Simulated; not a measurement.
# FeNi (P4/mmm): Heisenberg exchange couplings

The task is the Heisenberg exchange couplings, for FeNi (P4/mmm).

Program: an electronic-structure code through its Python package. Level of theory: DFT LDA, plane waves, PAW. These are calculated values, not measurements.

### 1 Starting point

Symmetry: P4/mmm, No. 123, tetragonal system. Conventional cell: a = 2.533 Å, b = 2.533 Å, c = 3.582 Å, α = 90.00°, β = 90.00°, γ = 90.00°. Around Fe (site symmetry 4/mmm) lie 8 Ni at 2.53 Å and 4 Fe at 2.53 Å. Ni (site symmetry 4/mmm) has 8 Fe at 2.53 Å and 4 Ni at 2.53 Å in its first shell of neighbours.

The script holds or builds the structure itself.

### 2 The code

The input, jij.py:

```python
"""Heisenberg exchange couplings of FeNi."""

import dft as az
import numpy as np


def main() -> None:
    feni = (
        az.Lattice.of((2.533, 0.0, 0.0), (0.0, 2.533, 0.0), (0.0, 0.0, 3.582))
        .atom("Fe", (0.0, 0.0, 0.0))
        .atom("Ni", (0.5, 0.5, 0.5))
        .moments(Fe=2.4, Ni=1.0)
    )

    job = (
        feni.calculation()
        .basis(35 * az.Ry)
        .spin("collinear")
        .functional("lda")
        .kpoints(13, 13, 9, center="gamma")
        .occupations("cold", width=0.02)
        .eigenstates(nscf_kmesh=(9, 9, 6))
        .exchange_couplings(magnetic=["Fe"])
    )
    couplings = job.run(threads=1).exchange_couplings().to_plain()
    for atom in couplings["atoms"]:
        print(atom["site"]["symbol"], atom["role"], "moment", round(atom["moment_mub"], 3), "muB")
    shells = {}
    for pair in couplings["pairs"]:
        key = (pair["site"], pair["partner"], round(float(np.linalg.norm(pair["displacement_ang"])), 2))
        shells.setdefault(key, []).append(1000 * pair["coupling_ev"])
    print("site partner distance (A)  count  mean J (meV)")
    for (i, j, d), values in sorted(shells.items(), key=lambda item: item[0][2])[:8]:
        print(f"{i:4d} {j:7d} {d:12.2f} {len(values):6d} {np.mean(values):13.3f}")
    print("mean-field order:", couplings["mean_field_order"])


if __name__ == "__main__":
    main()
```

### 3 Launch

On the command line:

```
> python jij.py
```

Log:

```text
Fe magnetic moment 2.796 muB
Ni relaxed moment 0.421 muB
site partner distance (A)  count  mean J (meV)
   0       0         2.53      4        20.637
   0       0         3.58      6        13.375
   0       0         4.39      8         4.983
   0       0         5.07     12        -2.976
   0       0         5.66      8        -3.099
   0       0         6.20      8        -0.402
   0       0         6.70     16         0.193
   0       0         7.16      6         2.057
mean-field order: {'temperature_k': 1283.1074398497701, 'q_frac': [0.0, 0.0, 0.0]}
```

It took 68 s on 1 thread of Arm Neoverse V2, shared host; peak memory 0.63 GiB.

### 4 What the engine kept of the run

The report of the run holds:

```tsv
item	value
SCF cycles in all	14
k-points solved	140
plane waves	537
bands	23
valence electrons	34
free energy (eV)	-10193.24621
Fermi level (eV)	17.308
```

### 5 What came out

```
              quantity                                value
           free energy  -10193.2462 eV (-5096.6231 eV/atom)
       gap on the mesh                                 none
moment, net / absolute              3.21 / 3.42 μB per cell
```

What this shows: The mesh shows no gap. The couplings are those of E = -sum over i != j of J_ij e_i.e_j for unit vectors, so J > 0 favours parallel moments. Couplings oscillate with the k-mesh and hold for small turns from this magnetic state; mean-field temperatures overestimate ordering, and where the couplings favour a wavevector other than zero the state started from isn't the stable order.
